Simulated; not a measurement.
**GeH2Br+ (triplet): one geometry, many settings**

What do other methods and options give for GeH2Br+ (triplet) at this geometry, and how long do they take?

Method: the settings change from run to run; program: unnamed code, Gaussian basis.

26 further runs of the same task are left out: 13 that didn't finish, 13 set aside as unsound or not needed.

### Step 1. What is computed

The geometry is a PBE0/def2-TZVP stationary point (not a proven minimum) of the parent state, kept for this charge and spin. No spin-orbit coupling is included. The filled d shell of Ge, Br may be among the frozen orbitals whatever the setting's name suggests; the logs give the count.

4 atoms, charge 1, spin multiplicity 3.

Atoms are counted from 1 here; the program's logs count them from 0.

Bond lengths: Ge1–Br2 2.790 Å, Ge1–H3 1.574 Å, Ge1–H4 1.646 Å. Angles: Br2–Ge1–H3 155.4°, Br2–Ge1–H4 44.3°, H3–Ge1–H4 111.1°.

### Step 2. HF/cc-pVDZ

The input, in.yaml:

```yaml
crystal:
  periodic: [false, false, false]
  atoms:
    - {symbol: Ge, position_ang: [-0.000002, 0.461112, 0.627548]}
    - {symbol: Br, position_ang: [-0.000001, 0.417603, -2.162594]}
    - {symbol: H, position_ang: [0.000013, -0.172647, 2.068221]}
    - {symbol: H, position_ang: [-0.000010, -0.706068, -0.533175]}
basis:
  gaussian: {orbitals: cc-pVDZ}
total_charge: 1
magnetization: {spin_polarized: true, initial_magnetization: 2}
hamiltonian: {xc: hf}
scf: {lower_state_search: full}
output: {orbitals: {seedname: orbitals}}
```

Run with:

```sh
$ dft run in.yaml --threads 1 --pin off --events-out ev --progress --plain --max-ram 2393MiB
```

The log of the run:

```text
Functional definition: HF
  name "HF"
  cite "Fock, Z. Phys. 61, 126 (1930) doi:10.1007/BF01340294"
  parent pbe
  exchange = exact_x
  correlation = 0
731 factors; integrals over basis functions are off by at most 1.1e-3 eV
mean field evaluation 1: about -126488.9284 eV, gradient 1.6e1 eV
mean field evaluation 2: about -126488.9312 eV, gradient 1.6e1 eV
mean field evaluation 4: about -126491.6999 eV, gradient 2.5e0 eV
mean field evaluation 8: about -126491.9072 eV, gradient 2.7e-1 eV
mean field evaluation 16: about -126491.3679 eV, gradient 2.0e0 eV
mean field evaluation 32: about -126491.4941 eV, gradient 1.6e0 eV
mean field evaluation 64: about -126491.4780 eV, gradient 1.3e0 eV
mean field evaluation 96: about -126488.6011 eV, gradient 7.1e0 eV
mean field evaluation 128: about -126489.9086 eV, gradient 3.9e0 eV
mean field evaluation 160: about -126490.6168 eV, gradient 1.2e0 eV
mean field evaluation 192: about -126490.4623 eV, gradient 1.3e0 eV
mean field evaluation 224: about -126491.9113 eV, gradient 3.0e-2 eV
mean field -126491.91136239 eV, -4648.4920032707 hartree, gradient 1.3e-5 eV, S^2 2.029158; 8 other end points of the search recorded, 0 dependent functions left out
reference -126491.91136239 eV, -4648.4920032707 hartree; 35, 33 occupied and 29, 31 virtual orbitals, 731 factors
Total energy: -126491.91136239 eV, -4648.4920032707 hartree
```

Run time: 11 s. Hardware: 1 thread of Arm Neoverse V2, shared host.

From the report: ⟨S²⟩ of the determinant 2.029 (pure triplet: 2.00).

### Step 3. CCSD on UHF/cc-pVDZ

in.yaml, as its differences from that of step 2:

```diff
@@ -11,4 +11,2 @@
 magnetization: {spin_polarized: true, initial_magnetization: 2}
-hamiltonian: {xc: hf}
-scf: {lower_state_search: full}
-output: {orbitals: {seedname: orbitals}}
+correlation: {method: ccsd, electrons: valence}
```

The command is unchanged.

The log of the run, shortened:

```text
Functional definition: HF
  name "HF"
  cite "Fock, Z. Phys. 61, 126 (1930) doi:10.1007/BF01340294"
  parent pbe
[...]
731 factors; integrals over basis functions are off by at most 1.1e-3 eV
[...]
mean field -126491.91136239 eV, -4648.4920032707 hartree, gradient 4.0e-6 eV, S^2 2.029158; 11 other end points of the search recorded, 0 dependent functions left out
determinant -126491.91136239 eV, -4648.4920032707 hartree, with singles and doubles -126498.31906023 eV, -4648.7274818233 hartree
determinant -126490.69135628 eV, -4648.4471688732 hartree, with singles and doubles -126496.95725155 eV, -4648.6774362772 hartree
determinant -126490.41698613 eV, -4648.4370859563 hartree, with singles and doubles -126496.63372507 eV, -4648.6655468985 hartree
determinant -126489.81764009 eV, -4648.4150603955 hartree, with singles and doubles -126496.50720618 eV, -4648.6608974150 hartree
determinant -126489.57999250 eV, -4648.4063270077 hartree, with singles and doubles -126496.20648750 eV, -4648.6498462072 hartree
determinant -126489.20939481 eV, -4648.3927077939 hartree, with singles and doubles -126495.21609751 eV, -4648.6134500465 hartree
18 core orbitals not correlated: weight in the atoms' cores, before any rotation towards them, 1.000 or more for the frozen orbitals, at most 0.000 for the correlated occupied ones
reference -126491.91136239 eV, -4648.4920032707 hartree; 17, 15 occupied and 29, 31 virtual orbitals, 731 factors
second order -5.49729166 eV of doubles, -0.00000000 eV of singles
cycle   1  -6.40774467 eV  change   -4.7e-5 eV  update   3.0e-3
[...]
cycle   9  -6.41051488 eV  change    3.1e-6 eV  update   3.0e-5
Total energy: -126498.32187727 eV, -4648.7275853474 hartree
```

Wall time 26 s (1 thread of Arm Neoverse V2, shared host).

From the report: ⟨S²⟩ of the determinant 2.029 (pure triplet: 2.00); correlation -6.4105 eV; T1 0.021; largest double amplitude 0.06.

### Step 4. BCCD on UHF/cc-pVDZ

in.yaml, as its differences from that of step 3:

```diff
@@ -11,2 +11,2 @@
 magnetization: {spin_polarized: true, initial_magnetization: 2}
-correlation: {method: ccsd, electrons: valence}
+correlation: {method: bccd, electrons: outside_noble_gas}
```

Same command.

The log of the run, shortened:

```text
Functional definition: HF
  name "HF"
  cite "Fock, Z. Phys. 61, 126 (1930) doi:10.1007/BF01340294"
  parent pbe
[...]
731 factors; integrals over basis functions are off by at most 1.1e-3 eV
[...]
mean field -126491.91136239 eV, -4648.4920032707 hartree, gradient 4.0e-6 eV, S^2 2.029158; 11 other end points of the search recorded, 0 dependent functions left out
determinant -126491.91136239 eV, -4648.4920032707 hartree, with singles and doubles -126497.55379364 eV, -4648.6993587947 hartree
determinant -126490.69135628 eV, -4648.4471688732 hartree, with singles and doubles -126496.18859701 eV, -4648.6491887439 hartree
determinant -126490.41698613 eV, -4648.4370859563 hartree, with singles and doubles -126495.86575068 eV, -4648.6373243600 hartree
determinant -126489.81764009 eV, -4648.4150603955 hartree, with singles and doubles -126495.73610381 eV, -4648.6325599254 hartree
determinant -126489.57999250 eV, -4648.4063270077 hartree, with singles and doubles -126495.43074621 eV, -4648.6213382407 hartree
determinant -126489.20939481 eV, -4648.3927077939 hartree, with singles and doubles -126494.44285084 eV, -4648.5850337555 hartree
28 core orbitals not correlated: weight in the atoms' cores, before any rotation towards them, 1.000 or more for the frozen orbitals, at most 0.000 for the correlated occupied ones
reference -126491.91136239 eV, -4648.4920032707 hartree; 7, 5 occupied and 29, 31 virtual orbitals, 731 factors
second order -4.69619420 eV of doubles, -0.00000000 eV of singles
cycle   1  -5.63242271 eV  change    1.0e-2 eV  update   1.5e-2
[...]
cycle  13  -5.62915850 eV  change    5.6e-7 eV  update   9.7e-6
Total energy: -126497.54052089 eV, -4648.6988710301 hartree
```

Run time: 15 s. Hardware: 1 thread of Arm Neoverse V2, shared host.

From the report: ⟨S²⟩ of the determinant 2.029 (pure triplet: 2.00); correlation -5.6292 eV; largest double amplitude 0.06.

### Step 5. CCSD(T)/cc-pVDZ

in.yaml, as its differences from that of step 4:

```diff
@@ -11,2 +11,4 @@
 magnetization: {spin_polarized: true, initial_magnetization: 2}
-correlation: {method: bccd, electrons: outside_noble_gas}
+hamiltonian: {xc: {name: B3LYP}}
+correlation: {method: ccsd_t, electrons: valence}
+output: {forces: true}
```

The command is unchanged.

The log of the run, shortened:

```text
Functional definition: B3LYP
  name "B3LYP"
  cite "Stephens, Devlin, Chabalowski & Frisch, J. Phys. Chem. 98, 11623 (1994) doi:10.1021/j100096a001"
  cite "Becke, Phys. Rev. A 38, 3098 (1988) doi:10.1103/PhysRevA.38.3098"
  cite "Lee, Yang & Parr, Phys. Rev. B 37, 785 (1988) doi:10.1103/PhysRevB.37.785"
  cite "Vosko, Wilk & Nusair, Can. J. Phys. 58, 1200 (1980) doi:10.1139/p80-159"
[...]
731 factors; integrals over basis functions are off by at most 1.1e-3 eV
[...]
mean field -126586.15257594 eV, -4651.9553039897 hartree, gradient 7.5e-6 eV, S^2 2.007590; 3 other end points of the search recorded, 0 dependent functions left out
18 core orbitals not correlated: weight in the atoms' cores, before any rotation towards them, 1.000 or more for the frozen orbitals, at most 0.000 for the correlated occupied ones
reference -126490.99135509 eV, -4648.4581936262 hartree; 17, 15 occupied and 29, 31 virtual orbitals, 731 factors
second order -6.26236464 eV of doubles, -0.55680606 eV of singles
cycle   1  -6.93561243 eV  change   -1.2e-1 eV  update   9.4e-2
[...]
cycle  18  -7.24249943 eV  change    1.8e-7 eV  update   4.8e-7
perturbative correction -0.24129436 eV, -0.0088674042 hartree
[...]
Total energy: -126498.47514887 eV, -4648.7332179751 hartree
Atom 0 at    -0.000002     0.461112     0.627548 Å, force    -0.000014    -0.096090    -0.545371 eV/Å
Atom 1 at    -0.000001     0.417603    -2.162594 Å, force     0.000009     0.179162     0.136471 eV/Å
Atom 2 at     0.000013    -0.172647     2.068221 Å, force     0.000012     0.006696     0.182135 eV/Å
Atom 3 at    -0.000010    -0.706068    -0.533175 Å, force    -0.000008    -0.089768     0.226764 eV/Å
Dipole moment:     0.000001    -0.059417     0.970974 e Å
```

It took 38 s on 1 thread of Arm Neoverse V2, shared host; peak memory 0.31 GiB.

From the report: ⟨S²⟩ of the determinant 2.008 (pure triplet: 2.00); correlation -7.4838 eV; T1 0.019; largest double amplitude 0.06. The orbitals are Kohn-Sham ones, so correlation energy and T1 don't compare with those on Hartree-Fock orbitals.

### Step 6. The runs in one table

Where basis and cores are those of an earlier UCCSDT(Q)/cc-pVDZ run (-126497.7807 eV), and the state is the same kind, the miss against it is given.

```
                              level         correlated  functions   energy (eV)  from UCCSDT(Q) (meV)  time
                         HF/cc-pVDZ                            64  -126491.9114                5869.4  11 s
                CCSD on UHF/cc-pVDZ            valence         64  -126498.3219                        26 s
                BCCD on UHF/cc-pVDZ  outside noble gas         64  -126497.5405                 240.2  15 s
CCSD(T)/cc-pVDZ (on B3LYP orbitals)            valence         64  -126498.4751                        38 s
```

### Step 7. Summary of results

| quantity | value |
| --- | --- |
| runs | 4 |
| quickest | HF/cc-pVDZ, 11 s |
| slowest | CCSD(T)/cc-pVDZ (on B3LYP orbitals), 38 s |

What this shows: Total energies in different bases, with other cores or another treatment of relativity can't be set against each other. CCSD(T)/cc-pVDZ (on B3LYP orbitals) took 3 times as long as HF/cc-pVDZ; the jobs differ in more than the method. Hartree-Fock, CASSCF and CASCI lack dynamic correlation by design.
